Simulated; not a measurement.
LiRh:

```xyz
2
Lattice="2.6523 0.0000 0.0000 -1.3262 2.2970 0.0000 0.0000 0.0000 4.3266" Properties=species:S:1:pos:R:3 pbc="T T T"
Rh    1.3262    0.7657    0.0000
Li    0.0000    0.0000    2.1633
```

The cell comes from a database or a generator and needn't be the stable form of this composition.

| Quantity | Value |
| --- | --- |
| Program | unnamed code |
| Task | relaxation of cell and atoms |
| Functional | LDA |
| Potentials or basis | all-electron LAPW, scalar-relativistic |
| Basis error allowed | 0.001 eV/atom |
| k mesh | 11 × 11 × 6 |
| Occupations | fermi-dirac, width 0.1 eV |
| Spin | no spin polarisation |
| Hubbard terms | Rh d U = 7 eV |

At the start: volume 13.18 Å³/atom.

How do energy, volume and symmetry change on relaxing?

Over 5 steps the energy falls by 42.5 meV/atom and the volume is 12.00 Å³/atom (-9.0 %); space group P-6m2 (No. 187, to 0.05 Å).

Step by step:
| step | energy change (eV) | largest force (eV/Å) | volume (Å³) |
| --- | --- | --- | --- |
| 1 | 0.0000 | 0.0000 | 26.36 |
| 2 | -0.0819 | 0.0000 | 23.97 |
| 3 | -0.0849 | 0.0000 | 23.98 |
| 4 | -0.0849 | 0.0000 | 23.99 |
| 5 | -0.0850 | 0.0000 | 23.99 |

Final structure:
```
CELL_PARAMETERS angstrom
2.60753 0.00000 0.00000
-1.30377 2.25819 0.00000
0.00000 0.00000 4.07481
ATOMIC_POSITIONS crystal
Rh 0.66667 0.33333 0.00000
Li 0.00000 0.00000 0.50000
```

Caveat: U is the effective U less J, on atomic orbitals that reach past the spheres; U without spin polarisation on a metal has little footing; the U is typed as a test and isn't derived for this compound.

Time and hardware: the LDA+U cell relaxation behind this (2 atoms in its input) needed 74 s of wall time on one thread of Arm Neoverse V1, with a peak memory of 0.36 GiB. Command: `dft run input.yaml --threads 1 --pin off --max-ram 2560MiB --backend cpu --events-out ev --progress --plain --runs-dir out`. The host was shared, so the time is rough. The program was a development build.
